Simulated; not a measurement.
# ClH3Se3Si: a few steps of dynamics

Aim: follow ClH3Se3Si for 50 steps with a Langevin thermostat (500 K) and see how far bonds stretch and how energy moves between motion and potential.

Computed with an electronic-structure code, Gaussian basis. Level: r2SCAN/6-31G* with D3(BJ) dispersion.

### 1 The relaxed structure

The geometry comes from an earlier relaxation with PBE0-D4 in a triple-zeta def2 set; it is a stationary point, not always the lowest conformer.

SMILES `Cl[Si]([SeH])([SeH])[SeH]`, 8 atoms, charge 0, spin multiplicity 1.

Atoms are counted from 1 here; the program's logs count them from 0.

Bond lengths: Cl1–Si2 2.053 Å, Si2–Se3 2.263 Å, Si2–Se4 2.264 Å, Si2–Se5 2.266 Å, Se3–H6 1.472 Å, Se4–H7 1.471 Å, Se5–H8 1.470 Å. Angles: Cl1–Si2–Se3 112.8°, Cl1–Si2–Se4 110.6°, Cl1–Si2–Se5 103.7°, Se3–Si2–Se4 106.4°, Se3–Si2–Se5 108.2°, Se4–Si2–Se5 115.3°, Si2–Se3–H6 92.9°, Si2–Se4–H7 92.8°, Si2–Se5–H8 91.7°.

As a file:

```xyz
8
ClH3Se3Si
Cl   -1.1747    0.8106    1.8804
Si   -0.1199   -0.0438    0.3395
Se    1.9790   -0.6401    0.9388
Se    0.0961    1.4131   -1.3802
Se   -1.2859   -1.9292   -0.1287
H     2.4338    0.7572    1.0167
H    -1.3377    1.7413   -1.3752
H    -0.4985   -2.1661   -1.3471
```

### 2 The run

Input file in.yaml:

```yaml
crystal:
  periodic: [false, false, false]
  atoms:
    - {symbol: Cl, position_ang: [-1.174727, 0.810556, 1.880370]}
    - {symbol: Si, position_ang: [-0.119851, -0.043764, 0.339536]}
    - {symbol: Se, position_ang: [1.978958, -0.640149, 0.938802]}
    - {symbol: Se, position_ang: [0.096104, 1.413112, -1.380232]}
    - {symbol: Se, position_ang: [-1.285883, -1.929157, -0.128733]}
    - {symbol: H, position_ang: [2.433788, 0.757173, 1.016665]}
    - {symbol: H, position_ang: [-1.337706, 1.741314, -1.375211]}
    - {symbol: H, position_ang: [-0.498483, -2.166084, -1.347098]}
basis:
  gaussian: {orbitals: "6-31G*"}
hamiltonian: {xc: {name: r2SCAN}, dispersion: d3bj}
md: {timestep: 0.5 fs, n_steps: 50, ensemble: nvt_langevin, temperature: 500, initial_velocities: maxwell_boltzmann, friction: 0.01, seed: 370}
```

On the command line:

```bash
$ dft run in.yaml --threads 4 --pin off --events-out ev --progress --plain --max-ram 11315MiB
```

What it wrote:

```text
Warning: the engine holds no damping parameters fitted to this dispersion correction and functional, so the run takes those fitted to r2scan beside the three-body term, which d3bj leaves out (hamiltonian.dispersion, under Limitations)
Functional definition: r2SCAN
  name "r2SCAN"
  cite "Furness, Kaplan, Ning, Perdew & Sun, J. Phys. Chem. Lett. 11, 8208 (2020) doi:10.1021/acs.jpclett.0c02405"
  cite "Furness, Kaplan, Ning, Perdew & Sun, J. Phys. Chem. Lett. 11, 9248 (2020) doi:10.1021/acs.jpclett.0c03077"
  parent r2scan
  parameter k0 = 0.174
  parameter k1 = 0.065
  parameter a1 = 4.9479
  exchange = r2scan_x(k0 = k0, k1 = k1, a1 = a1)
  correlation = r2scan_c
1673 factors; their error is unknown
mean field evaluation 1: about -216473.5222 eV, gradient 1.5e1 eV
mean field evaluation 2: about -216473.7852 eV, gradient 1.2e1 eV
mean field evaluation 4: about -216474.2131 eV, gradient 5.7e-1 eV
mean field evaluation 8: about -216474.0659 eV, gradient 6.0e-2 eV
mean field evaluation 16: about -216474.0659 eV, gradient 2.8e-5 eV
mean field -216474.06587870 eV, -7955.2751896505 hartree, gradient 2.8e-5 eV, S^2 0.000000; 0 other end points of the search recorded, 0 dependent functions left out
the calculation of the forces begins
reference -216474.06588911 eV, -7955.2751900328 hartree; 68, 68 occupied and 81, 81 virtual orbitals, 1673 factors
md step     0: t =     0.00 fs  T =   437.5 K  F+E_penalty+E_count = -216474.17348601 eV  E_kin = 0.452410 eV  (27 SCF iters)
these checks for a lower state are left out or cut short: starts, cluster_reference, orbital_swaps, neighbouring_geometries, increment
1673 factors; their error is unknown
mean field -216474.06116118 eV, -7955.2750162847 hartree, gradient 2.2e-5 eV, S^2 0.000000; 0 other end points of the search recorded, 0 dependent functions left out
the calculation of the forces begins
reference -216474.06117158 eV, -7955.2750166670 hartree; 68, 68 occupied and 81, 81 virtual orbitals, 1673 factors
md step     1: t =     0.50 fs  T =   449.0 K  F+E_penalty+E_count = -216474.16881201 eV  E_kin = 0.464292 eV  (30 SCF iters)
these checks for a lower state are left out or cut short: starts, cluster_reference, orbital_swaps, neighbouring_geometries, increment
1673 factors; their error is unknown
mean field -216474.05203108 eV, -7955.2746807595 hartree, gradient 2.2e-5 eV, S^2 0.000000; 0 other end points of the search recorded, 0 dependent functions left out
the calculation of the forces begins
reference -216474.05204148 eV, -7955.2746811418 hartree; 68, 68 occupied and 81, 81 virtual orbitals, 1673 factors
md step     2: t =     1.00 fs  T =   419.7 K  F+E_penalty+E_count = -216474.15972629 eV  E_kin = 0.434006 eV  (30 SCF iters)
[... from here on, the SCF cycles and remarks between the steps are left out ...]
md step     3: t =     1.50 fs  T =   380.6 K  F+E_penalty+E_count = -216474.14789456 eV  E_kin = 0.393621 eV  (30 SCF iters)
md step     4: t =     2.00 fs  T =   379.3 K  F+E_penalty+E_count = -216474.13528528 eV  E_kin = 0.392226 eV  (30 SCF iters)
md step     5: t =     2.50 fs  T =   404.1 K  F+E_penalty+E_count = -216474.12341828 eV  E_kin = 0.417832 eV  (30 SCF iters)
md step     6: t =     3.00 fs  T =   413.0 K  F+E_penalty+E_count = -216474.11335078 eV  E_kin = 0.427124 eV  (30 SCF iters)
md step     7: t =     3.50 fs  T =   402.0 K  F+E_penalty+E_count = -216474.10557973 eV  E_kin = 0.415659 eV  (30 SCF iters)
md step     8: t =     4.00 fs  T =   424.4 K  F+E_penalty+E_count = -216474.10111831 eV  E_kin = 0.438892 eV  (30 SCF iters)
md step     9: t =     4.50 fs  T =   414.6 K  F+E_penalty+E_count = -216474.09872229 eV  E_kin = 0.428763 eV  (30 SCF iters)
md step    10: t =     5.00 fs  T =   400.5 K  F+E_penalty+E_count = -216474.09592822 eV  E_kin = 0.414114 eV  (30 SCF iters)
md step    11: t =     5.50 fs  T =   377.8 K  F+E_penalty+E_count = -216474.09179968 eV  E_kin = 0.390644 eV  (31 SCF iters)
md step    12: t =     6.00 fs  T =   376.1 K  F+E_penalty+E_count = -216474.08531496 eV  E_kin = 0.388939 eV  (30 SCF iters)
md step    13: t =     6.50 fs  T =   385.3 K  F+E_penalty+E_count = -216474.07511918 eV  E_kin = 0.398419 eV  (31 SCF iters)
md step    14: t =     7.00 fs  T =   365.1 K  F+E_penalty+E_count = -216474.06056146 eV  E_kin = 0.377549 eV  (31 SCF iters)
md step    15: t =     7.50 fs  T =   390.4 K  F+E_penalty+E_count = -216474.04126217 eV  E_kin = 0.403749 eV  (31 SCF iters)
md step    16: t =     8.00 fs  T =   367.7 K  F+E_penalty+E_count = -216474.01748844 eV  E_kin = 0.380220 eV  (31 SCF iters)
md step    17: t =     8.50 fs  T =   335.6 K  F+E_penalty+E_count = -216473.99231602 eV  E_kin = 0.347059 eV  (47 SCF iters)
md step    18: t =     9.00 fs  T =   292.6 K  F+E_penalty+E_count = -216473.96956463 eV  E_kin = 0.302551 eV  (31 SCF iters)
md step    19: t =     9.50 fs  T =   266.0 K  F+E_penalty+E_count = -216473.95199861 eV  E_kin = 0.275021 eV  (32 SCF iters)
md step    20: t =    10.00 fs  T =   251.2 K  F+E_penalty+E_count = -216473.93962229 eV  E_kin = 0.259798 eV  (31 SCF iters)
md step    21: t =    10.50 fs  T =   232.6 K  F+E_penalty+E_count = -216473.93311981 eV  E_kin = 0.240481 eV  (32 SCF iters)
md step    22: t =    11.00 fs  T =   205.8 K  F+E_penalty+E_count = -216473.93362160 eV  E_kin = 0.212768 eV  (32 SCF iters)
md step    23: t =    11.50 fs  T =   223.8 K  F+E_penalty+E_count = -216473.93819019 eV  E_kin = 0.231458 eV  (31 SCF iters)
md step    24: t =    12.00 fs  T =   230.6 K  F+E_penalty+E_count = -216473.94394166 eV  E_kin = 0.238445 eV  (31 SCF iters)
md step    25: t =    12.50 fs  T =   256.2 K  F+E_penalty+E_count = -216473.95044985 eV  E_kin = 0.264965 eV  (31 SCF iters)
md step    26: t =    13.00 fs  T =   267.8 K  F+E_penalty+E_count = -216473.95685305 eV  E_kin = 0.276918 eV  (31 SCF iters)
md step    27: t =    13.50 fs  T =   315.6 K  F+E_penalty+E_count = -216473.96220427 eV  E_kin = 0.326363 eV  (31 SCF iters)
md step    28: t =    14.00 fs  T =   317.2 K  F+E_penalty+E_count = -216473.96475510 eV  E_kin = 0.328023 eV  (31 SCF iters)
md step    29: t =    14.50 fs  T =   318.4 K  F+E_penalty+E_count = -216473.96331392 eV  E_kin = 0.329200 eV  (31 SCF iters)
md step    30: t =    15.00 fs  T =   295.8 K  F+E_penalty+E_count = -216473.95854351 eV  E_kin = 0.305875 eV  (31 SCF iters)
md step    31: t =    15.50 fs  T =   282.1 K  F+E_penalty+E_count = -216473.95168169 eV  E_kin = 0.291728 eV  (31 SCF iters)
md step    32: t =    16.00 fs  T =   251.3 K  F+E_penalty+E_count = -216473.94468456 eV  E_kin = 0.259911 eV  (31 SCF iters)
md step    33: t =    16.50 fs  T =   246.2 K  F+E_penalty+E_count = -216473.93973914 eV  E_kin = 0.254574 eV  (31 SCF iters)
md step    34: t =    17.00 fs  T =   231.2 K  F+E_penalty+E_count = -216473.93840832 eV  E_kin = 0.239101 eV  (31 SCF iters)
md step    35: t =    17.50 fs  T =   252.8 K  F+E_penalty+E_count = -216473.94038718 eV  E_kin = 0.261371 eV  (31 SCF iters)
md step    36: t =    18.00 fs  T =   236.6 K  F+E_penalty+E_count = -216473.94264658 eV  E_kin = 0.244692 eV  (31 SCF iters)
md step    37: t =    18.50 fs  T =   223.0 K  F+E_penalty+E_count = -216473.94475324 eV  E_kin = 0.230591 eV  (31 SCF iters)
md step    38: t =    19.00 fs  T =   217.6 K  F+E_penalty+E_count = -216473.94889289 eV  E_kin = 0.225036 eV  (31 SCF iters)
md step    39: t =    19.50 fs  T =   237.0 K  F+E_penalty+E_count = -216473.95515468 eV  E_kin = 0.245084 eV  (32 SCF iters)
md step    40: t =    20.00 fs  T =   256.0 K  F+E_penalty+E_count = -216473.96275532 eV  E_kin = 0.264709 eV  (31 SCF iters)
md step    41: t =    20.50 fs  T =   260.9 K  F+E_penalty+E_count = -216473.97100544 eV  E_kin = 0.269786 eV  (32 SCF iters)
md step    42: t =    21.00 fs  T =   302.4 K  F+E_penalty+E_count = -216473.97862019 eV  E_kin = 0.312725 eV  (32 SCF iters)
md step    43: t =    21.50 fs  T =   279.1 K  F+E_penalty+E_count = -216473.98346737 eV  E_kin = 0.288604 eV  (31 SCF iters)
md step    44: t =    22.00 fs  T =   296.3 K  F+E_penalty+E_count = -216473.98514573 eV  E_kin = 0.306365 eV  (31 SCF iters)
md step    45: t =    22.50 fs  T =   291.1 K  F+E_penalty+E_count = -216473.98417553 eV  E_kin = 0.300999 eV  (31 SCF iters)
md step    46: t =    23.00 fs  T =   258.9 K  F+E_penalty+E_count = -216473.98210641 eV  E_kin = 0.267712 eV  (31 SCF iters)
md step    47: t =    23.50 fs  T =   283.6 K  F+E_penalty+E_count = -216473.97957681 eV  E_kin = 0.293244 eV  (31 SCF iters)
md step    48: t =    24.00 fs  T =   310.9 K  F+E_penalty+E_count = -216473.97625419 eV  E_kin = 0.321538 eV  (47 SCF iters)
md step    49: t =    24.50 fs  T =   314.2 K  F+E_penalty+E_count = -216473.97407400 eV  E_kin = 0.324947 eV  (32 SCF iters)
these checks for a lower state are left out or cut short: starts, cluster_reference, orbital_swaps, neighbouring_geometries, increment
1673 factors; their error is unknown
mean field -216473.86742703 eV, -7955.2678966860 hartree, gradient 2.1e-5 eV, S^2 0.000000; 0 other end points of the search recorded, 0 dependent functions left out
the calculation of the forces begins
reference -216473.86743740 eV, -7955.2678970671 hartree; 68, 68 occupied and 81, 81 virtual orbitals, 1673 factors
1673 factors; their error is unknown
mean field evaluation 416: about -216473.8674 eV, gradient 3.6e-4 eV
mean field -216473.86742703 eV, -7955.2678966860 hartree, gradient 2.1e-5 eV, S^2 0.000000; 1 other end points of the search recorded, 0 dependent functions left out
the calculation of the forces begins
reference -216473.86743740 eV, -7955.2678970671 hartree; 68, 68 occupied and 81, 81 virtual orbitals, 1673 factors
md step    50: t =    25.00 fs  T =   310.5 K  F+E_penalty+E_count = -216473.97517571 eV  E_kin = 0.321110 eV  (47 SCF iters)
Total energy: -216473.97518608 eV, -7955.2718567580 hartree
Atom 0 at    -1.184362     0.901640     1.952599 Å, force     0.108610    -0.152476     0.042215 eV/Å
Atom 1 at    -0.099097    -0.030771     0.451680 Å, force    -1.441764     0.645830    -0.927020 eV/Å
Atom 2 at     1.953154    -0.658325     0.884557 Å, force     1.461600     0.355761     0.552678 eV/Å
Atom 3 at     0.067398     1.383553    -1.371174 Å, force    -0.429868     0.064187    -0.049099 eV/Å
Atom 4 at    -1.209916    -1.932283    -0.151679 Å, force    -0.524122     0.136552     0.760572 eV/Å
Atom 5 at     2.513819     0.748717     0.985812 Å, force    -0.290049    -0.641218    -0.058079 eV/Å
Atom 6 at    -1.406790     1.517980    -1.686552 Å, force     0.617465    -0.132837     0.356291 eV/Å
Atom 7 at    -0.140899    -2.115620    -1.102709 Å, force     0.498127    -0.275798    -0.677559 eV/Å
Dipole moment:     0.162534    -0.010920    -0.164391 e Å
```

Wall time 3 min (4 threads of AMD EPYC 7R43, shared host).

### 3 The trajectory

One row in 4; energies are counted from the first frame:

| time (fs) | T (K) | potential (meV) | Cl1–Si2 (Å) |
| --- | --- | --- | --- |
| 0.0 | 438 | 0.0 | 2.053 |
| 2.0 | 379 | 38.2 | 2.034 |
| 4.0 | 424 | 72.4 | 2.012 |
| 6.0 | 376 | 88.2 | 1.991 |
| 8.0 | 368 | 156.0 | 1.977 |
| 10.0 | 251 | 233.9 | 1.968 |
| 12.0 | 231 | 229.5 | 1.967 |
| 14.0 | 317 | 208.7 | 1.972 |
| 16.0 | 251 | 228.8 | 1.986 |
| 18.0 | 237 | 230.8 | 2.003 |
| 20.0 | 256 | 210.7 | 2.022 |
| 22.0 | 296 | 188.3 | 2.042 |
| 24.0 | 311 | 197.2 | 2.063 |

Positions (Å) and forces (eV/Å) at 25.0 fs:

```xyz
8

Cl   -1.184    0.902    1.953    0.109   -0.152    0.042
Si   -0.099   -0.031    0.452   -1.442    0.646   -0.927
Se    1.953   -0.658    0.885    1.462    0.356    0.553
Se    0.067    1.384   -1.371   -0.430    0.064   -0.049
Se   -1.210   -1.932   -0.152   -0.524    0.137    0.761
H     2.514    0.749    0.986   -0.290   -0.641   -0.058
H    -1.407    1.518   -1.687    0.617   -0.133    0.356
H    -0.141   -2.116   -1.103    0.498   -0.276   -0.678
```

### 4 Summary of results

```
                         quantity                          value
                           length             50 steps of 0.5 fs
temperature, first and last frame                     438, 311 K
         temperature, second half  mean 274 K, from 218 to 318 K
           swing of the potential                        240 meV
                 range of Cl1–Si2               1.966 to 2.074 Å
```

What this shows: The temperature starts at 438 K and ranges from 206 to 449 K; in so small a system it swings widely. The first value differs from the one set because the log counts other degrees of freedom than the draw of velocities did. Cl1–Si2 swings most, by 0.11 Å; no bond breaks. A run of 25 fs gives no averages.
